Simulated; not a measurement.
# Ge: energies, forces and stress near the listed structure

Aim: see how energy, forces, stress and gap of Ge answer to random distortions, further strains and shifts, distortions that keep the symmetry. Nothing is relaxed unless a step says so.

Method: DFT PBE, scalar-relativistic, plane waves, PAW.

1 further run of the same task is left out (set aside as unsound or not needed).

### Step 1. Starting point

The structure is hexagonal, space group P6_3/mmc (No. 194). The conventional cell has a = 3.998 Å, b = 3.998 Å, c = 6.599 Å, α = 90.00°, β = 90.00°, γ = 120.00°. Around Ge (site symmetry 3m) lie 4 Ge at 2.45 to 2.47 Å.

Structure file:

```cif
data_structure
_symmetry_space_group_name_H-M 'P6_3/mmc'
_symmetry_Int_Tables_number 194
_cell_length_a 3.9976
_cell_length_b 3.9976
_cell_length_c 6.5994
_cell_angle_alpha 90.000
_cell_angle_beta 90.000
_cell_angle_gamma 120.000
_cell_volume 91.33
loop_
_atom_site_label
_atom_site_type_symbol
_atom_site_symmetry_multiplicity
_atom_site_Wyckoff_symbol
_atom_site_fract_x
_atom_site_fract_y
_atom_site_fract_z
_atom_site_occupancy
Ge1 Ge 4 f 0.66667 0.33333 0.06290 1
```

The structure comes from the Materials Project (structure only).

### Step 2. A random distortion, cell strained

What differs from the listed cell: strain xx, yy, zz, yz, xz, xy = +4.0, +4.8, +4.5, +0.2, +0.1, +0.5 %; atoms moved by 0.03 Å root mean square, at most 0.04 Å.

The input, input.yaml:

```yaml
crystal:
  lattice:
    - [4.158568625, 0.0199879292, 0.0043173927]
    - [-2.0619742581, 3.618435793, 0.0063578504]
    - [0.0071273282, 0.0162344698, 6.899253684]
  atoms:
    - { symbol: Ge, position: [0.6755225297, 0.3334344306, 0.0618708499] }
    - { symbol: Ge, position: [0.3249851121, 0.6671605993, 0.5649302291] }
    - { symbol: Ge, position: [0.6637479748, 0.3314933622, 0.433654486] }
    - { symbol: Ge, position: [0.3357429392, 0.6679087194, 0.9395459503] }
basis:
  ecutwfc: 420
kpoints:
  mp_grid: { grid: [10, 10, 6] }
hamiltonian:
  xc: pbe
scf:
  occupations: { method: gaussian, width: 0.1 }
output:
  forces: true
  stress: true
  eigenvalues: true
```

Started as:

```console
dft run input.yaml --threads 1 --pin off --max-ram 1331MiB --backend cpu --events-out ev --progress --plain --runs-dir out
```

Output, shortened:

```text
Warning: RAYON_NUM_THREADS=1 ignored (pool sized by the plan → 1); use --threads N
[...]
Pseudopotentials: kind: paw
Pseudopotential: Ge, paw, valence charge 14, recommended cutoff 420 eV (normal), Ge.paw
Functional definition: PBE
[...]
Crystal: 4 atoms, lattice volume = 104.100 Å³
Basis set: ecut = 420 eV, 2005 PW (Γ), exchange–correlation on 60×60×96 points (8 copies of the dense FFT grid, shifted against one another)
Bands: 34, of which v1, the nominal top of the filled ones, is band 28 counted from 1 (27 counted from 0)
Symmetry: 1 space group operations
Space group: P1 (ITA 1), of the structure as read, at distance tolerance 4.7e-5 Å
k-points: 304 of 600 (time reversal used)
[...]
SCF iter   1: F=—  HF=-17179.729666 eV  |F-HF|=—  |Δ(HF+E_count)|=         —  Δρ=1.32e-3  dr2=2.90e-3  ethr=1.77e-3  ⟨swp⟩=5.6  Hψ=39252  notcnv=0
[...]
SCF iter   8: F=-17179.728105 eV  HF=-17179.728105 eV  |F-HF|=4.03e-8  |Δ(HF+E_count)|=   1.79e-7  Δρ=5.86e-6  dr2=3.11e-8  ethr=1.79e-10  ⟨swp⟩=7.0  Hψ=36688  notcnv=0
[...]
SCF converged after 8 iterations
Free energy (F): -17179.728105 eV
[...]
E sigma→0 (E₀):  -17179.727632 eV
Entropy (-TS):   -0.000945 eV (-0.236 meV/atom)
Fermi energy:    6.882849 eV
[...]
--- Forces (eV/Å), atoms counted from 1 ---
  atom   1  Ge    -0.19808469    -0.02942546     0.01812022
  atom   2  Ge     0.15378579    -0.03892944    -0.19549101
  atom   3  Ge    -0.11565786     0.04433620     0.29396810
  atom   4  Ge     0.15995720     0.02401874    -0.11659658
[...]
--- Stress (GPa, compression-positive) ---
       -3.830431      -0.074960      -0.103866
       -0.074960      -4.389817      -0.202001
       -0.103866      -0.202001      -4.297095
  P = ⅓ Tr σ = -4.1724 GPa (-41.724 kbar)
--- Band table (eV; the first three rows and the last of 304) ---
[...]
```

Wall time 38 s (1 thread of an x86-64 CPU, shared host); peak memory 1 GiB.

### Step 3. A change within the space group

Against the listed cell: strain xx, yy, zz, yz, xz, xy = +1.8, +1.8, -1.2, +0.0, +0.0, +0.0 %; atoms moved by 0.25 Å root mean square, at most 0.25 Å.

The input, input.yaml:

```yaml
crystal:
  lattice:
    - [4.0675435954, 0.0, 0.0]
    - [-2.0337717977, 3.5225960846, 0.0]
    - [0.0, 0.0, 6.5168857256]
  atoms:
    - { symbol: Ge, position: [0.6666666667, 0.3333333333, 0.0250188917] }
    - { symbol: Ge, position: [0.3333333333, 0.6666666667, 0.5250188917] }
    - { symbol: Ge, position: [0.6666666667, 0.3333333333, 0.4749811083] }
    - { symbol: Ge, position: [0.3333333333, 0.6666666667, 0.9749811083] }
basis:
  ecutwfc: 420
kpoints:
  mp_grid: { grid: [12, 12, 6] }
hamiltonian:
  xc: pbe
scf:
  occupations: { method: gaussian, width: 0.1 }
output:
  forces: true
  stress: true
  eigenvalues: true
  populations: true
  write_density: true
  write_potential: true
  elf: true
  volumetric_format: npy
```

Started as:

```console
dft run input.yaml --threads 1 --pin off --max-ram 1331MiB --backend cpu --events-out ev --progress --plain --runs-dir out
```

Output, shortened:

```text
Warning: RAYON_NUM_THREADS=1 ignored (pool sized by the plan → 1); use --threads N
[...]
[... 3 set-up lines as earlier in the session ...]
[...]
Crystal: 4 atoms, lattice volume = 93.376 Å³
Basis set: ecut = 420 eV, 1797 PW (Γ), exchange–correlation on 60×60×90 points (8 copies of the dense FFT grid, shifted against one another)
Bands: 34, of which v1, the nominal top of the filled ones, is band 28 counted from 1 (27 counted from 0)
Symmetry: 24 space group operations
Space group: P63/mmc (ITA 194), of the structure as read, at distance tolerance 4.5e-5 Å
k-points: 76 of 864
[...]
SCF iter   1: F=—  HF=-17178.535014 eV  |F-HF|=—  |Δ(HF+E_count)|=         —  Δρ=1.84e-3  dr2=2.77e-3  ethr=1.77e-3  ⟨swp⟩=5.8  Hψ=9802  notcnv=0
[...]
SCF iter   6: F=-17178.533907 eV  HF=-17178.533907 eV  |F-HF|=8.66e-9  |Δ(HF+E_count)|=   1.70e-8  Δρ=4.73e-6  dr2=1.05e-8  ethr=1.79e-10  ⟨swp⟩=11.0  Hψ=17612  notcnv=0
[...]
SCF converged after 6 iterations
Free energy (F): -17178.533907 eV
[...]
E sigma→0 (E₀):  -17178.530598 eV
Entropy (-TS):   -0.006618 eV (-1.655 meV/atom)
Fermi energy:    8.345737 eV
[...]
--- Forces (eV/Å), atoms counted from 1 ---
  atom   1  Ge    -0.00000000    -0.00000000     1.75943897
  atom   2  Ge     0.00000000     0.00000000     1.75943897
  atom   3  Ge    -0.00000000    -0.00000000    -1.75943897
  atom   4  Ge     0.00000000     0.00000000    -1.75943897
[...]
--- Stress (GPa, compression-positive) ---
        8.463434      -0.000000       0.000000
        0.000000       8.463434       0.000000
        0.000000       0.000000      -4.721213
  P = ⅓ Tr σ = 4.0686 GPa (40.686 kbar)
--- Band table (eV; the first three rows and the last of 76) ---
[...]
--- Löwdin populations: 4 sites ---
  site symbol       q [e]
     0     Ge     13.9738
     1     Ge     13.9738
     2     Ge     13.9738
     3     Ge     13.9738
  spilling = 0.001872 (of n_electrons = 56.000000)
```

Wall time 7 s (1 thread of an x86-64 CPU, shared host); peak memory 0.53 GiB.

Per atom:

| atom | Löwdin electrons |
| --- | --- |
| Ge1 | 13.97 |
| Ge2 | 13.97 |
| Ge3 | 13.97 |
| Ge4 | 13.97 |

Density in a lattice plane of the grid's cell (edges 4.07 and 6.52 Å, at 0.333 of the third edge), which holds Ge.

Ten even steps from ' ' (0.04 e/Å³) to '@' (34.35 e/Å³):
```
                  ....      
                            
                            
                            
                            
                            
                            
                            
                  ....      
                ::@@##..    
                ::@@##..    
                  ....      
                            
                            
                            
                            
                            
                  ....      
                ::@@##..    
                ::@@##..    
```
Columns run along the first of these edges and rows up along the second, over one cell in 14 and 20 even steps from the bottom left corner. Atoms in the plane (fractional): Ge at (0.67, 0.03), Ge at (0.67, 0.47).

ELF in the same plane.

Ten even steps from ' ' (0.01) to '@' (0.68):
```
%%##++**##%%##++--..::==**%%
##**++++**####**++++++++**##
============++****++++****++
::------::::::::--------::::
..::::::::..................
::::----::::::::--------::::
============++++++++++++++++
##**++++**####**++++++++**##
%%##++**##%%##++--....==**%%
@@##****%%@@##==      ::++%%
%%##****##%%**==      ::++##
##++==++**##**++--..::==++##
==--::::--++****++++++******
::........--++##%%%%%%%%##==
..        ::==##@@@@@@%%**--
::........--++##%%%%%%%%**==
==--::::--++****++++++++****
##++==++**##**++--....==++##
%%##****##%%**==      ::++##
@@##****%%@@##==      ..++%%
```
Columns run along the first of these edges and rows up along the second, over one cell in 14 and 20 even steps from the bottom left corner. Atoms in the plane (fractional): Ge at (0.67, 0.03), Ge at (0.67, 0.47).

Both are smooth fields of the valence electrons: close to the nuclei they are not physical.

Maxima of ELF outside the ion cores: 0.73 on the Ge–Ge line, 1.2 Å from Ge.

### Step 4. Changed: ecutwfc 51.4 Ry, eigensolver.kind davidson

Edit input.yaml of step 3 so:

```diff
@@ -11,3 +11,3 @@
 basis:
-  ecutwfc: 420
+  ecutwfc: "51.4 Ry"
 kpoints:
@@ -18,10 +18,6 @@
   occupations: { method: gaussian, width: 0.1 }
+  eigensolver: { kind: davidson }
 output:
   forces: true
+  eigenvalues: true
   stress: true
-  eigenvalues: true
-  populations: true
-  write_density: true
-  write_potential: true
-  elf: true
-  volumetric_format: npy
```

Started as:

```console
dft run input.yaml --threads 1 --pin off --max-ram 1331MiB --backend cpu --events-out ev --progress --plain --runs-dir out
```

Output, shortened:

```text
Warning: RAYON_NUM_THREADS=1 ignored (pool sized by the plan → 1); use --threads N
[...]
[... 3 set-up lines as earlier in the session ...]
[...]
Crystal: 4 atoms, lattice volume = 93.376 Å³
Basis set: ecut = 699.3326265218916 eV, 3935 PW (Γ), exchange–correlation on 72×72×120 points (8 copies of the dense FFT grid, shifted against one another)
Bands: 34, of which v1, the nominal top of the filled ones, is band 28 counted from 1 (27 counted from 0)
[... 2 set-up lines as earlier in the session ...]
k-points: 76 of 864
[...]
SCF iter   1: F=—  HF=-17178.537818 eV  |F-HF|=—  |Δ(HF+E_count)|=         —  Δρ=1.64e-3  dr2=2.53e-3  ethr=1.77e-3  ⟨swp⟩=7.1  Hψ=9883  notcnv=1
[...]
SCF iter   6: F=-17178.538738 eV  HF=-17178.538738 eV  |F-HF|=9.67e-9  |Δ(HF+E_count)|=   1.18e-7  Δρ=2.19e-6  dr2=5.02e-9  ethr=1.70e-10  ⟨swp⟩=3.1  Hψ=5366  notcnv=0
the search or the solves at the SCF's close seem to have found levels that the self-consistency loop had missed (the run counts 2). By its estimate they hold under 1e-12 electrons; where the run keeps them, the occupations were computed again with them
[...]
SCF converged after 6 iterations
Free energy (F): -17178.538738 eV
[...]
E sigma→0 (E₀):  -17178.535429 eV
Entropy (-TS):   -0.006619 eV (-1.655 meV/atom)
Fermi energy:    8.345395 eV
[...]
--- Forces (eV/Å), atoms counted from 1 ---
  atom   1  Ge    -0.00000000    -0.00000000     1.75937203
  atom   2  Ge     0.00000000     0.00000000     1.75937203
  atom   3  Ge    -0.00000000    -0.00000000    -1.75937203
  atom   4  Ge     0.00000000     0.00000000    -1.75937203
[...]
--- Stress (GPa, compression-positive) ---
        8.465070      -0.000000       0.000000
       -0.000000       8.465070       0.000000
        0.000000       0.000000      -4.722217
  P = ⅓ Tr σ = 4.0693 GPa (40.693 kbar)
--- Band table (eV; the first three rows and the last of 76) ---
[...]
```

Run time: 16 s. Hardware: 1 thread of an x86-64 CPU, shared host; peak memory 0.66 GiB.

| run | ending | energy change | pressure (GPa) | gap (eV) | force (eV/Å) | cycles | time |
| --- | --- | --- | --- | --- | --- | --- | --- |
| step 3 | converged | 0 | 4.1 | 0.00 | 1.76 | 6 | 7 s |
| variant | converged | -1.2 meV/atom | 4.1 | 0.00 | 1.76 | 6 | 16 s |

Changing the cutoff and solver moves the energy by -1.2 meV/atom. More plane waves (699.333 against 420 eV) lower the energy, so the reference carries about that much basis error.

### Step 5. A distortion that keeps the symmetry

The change: strain xx, yy, zz, yz, xz, xy = +2.4, +2.4, +0.9, +0.0, +0.0, +0.0 %; atoms moved by 0.25 Å root mean square, at most 0.25 Å.

Edit input.yaml of step 3 so:

```diff
@@ -2,5 +2,5 @@
   lattice:
-    - [4.0675435954, 0.0, 0.0]
-    - [-2.0337717977, 3.5225960846, 0.0]
-    - [0.0, 0.0, 6.5168857256]
+    - [4.0935678792, 0.0, 0.0]
+    - [-2.0467839396, 3.5451337755, 0.0]
+    - [0.0, 0.0, 6.6588383453]
   atoms:
@@ -22,6 +22 @@
   eigenvalues: true
-  populations: true
-  write_density: true
-  write_potential: true
-  elf: true
-  volumetric_format: npy
```

Started as:

```console
dft run input.yaml --threads 1 --pin off --max-ram 1331MiB --backend cpu --events-out ev --progress --plain --runs-dir out
```

Output, shortened:

```text
Warning: RAYON_NUM_THREADS=1 ignored (pool sized by the plan → 1); use --threads N
[...]
[... 3 set-up lines as earlier in the session ...]
[...]
Crystal: 4 atoms, lattice volume = 96.635 Å³
Basis set: ecut = 420 eV, 1871 PW (Γ), exchange–correlation on 60×60×90 points (8 copies of the dense FFT grid, shifted against one another)
Bands: 34, of which v1, the nominal top of the filled ones, is band 28 counted from 1 (27 counted from 0)
[... 1 set-up line as earlier in the session ...]
Space group: P63/mmc (ITA 194), of the structure as read, at distance tolerance 4.6e-5 Å
k-points: 76 of 864
[...]
SCF iter   1: F=—  HF=-17178.524770 eV  |F-HF|=—  |Δ(HF+E_count)|=         —  Δρ=1.85e-3  dr2=3.48e-3  ethr=1.77e-3  ⟨swp⟩=5.8  Hψ=9852  notcnv=0
[...]
SCF iter   6: F=-17178.523278 eV  HF=-17178.523278 eV  |F-HF|=1.33e-8  |Δ(HF+E_count)|=   1.32e-7  Δρ=3.61e-6  dr2=1.26e-8  ethr=1.79e-10  ⟨swp⟩=7.2  Hψ=9389  notcnv=0
[...]
SCF converged after 6 iterations
Free energy (F): -17178.523278 eV
[...]
E sigma→0 (E₀):  -17178.519639 eV
Entropy (-TS):   -0.007278 eV (-1.820 meV/atom)
Fermi energy:    7.945465 eV
[...]
--- Forces (eV/Å), atoms counted from 1 ---
  atom   1  Ge     0.00000000     0.00000000     1.70398818
  atom   2  Ge    -0.00000000    -0.00000000     1.70398818
  atom   3  Ge     0.00000000     0.00000000    -1.70398818
  atom   4  Ge    -0.00000000    -0.00000000    -1.70398818
[...]
--- Stress (GPa, compression-positive) ---
        6.363956       0.000000       0.000000
        0.000000       6.363956      -0.000000
        0.000000      -0.000000      -5.581422
  P = ⅓ Tr σ = 2.3822 GPa (23.822 kbar)
--- Band table (eV; the first three rows and the last of 76) ---
[...]
```

Wall time 5 s (1 thread of an x86-64 CPU, shared host); peak memory 0.54 GiB.

[end of part 1 of 2]
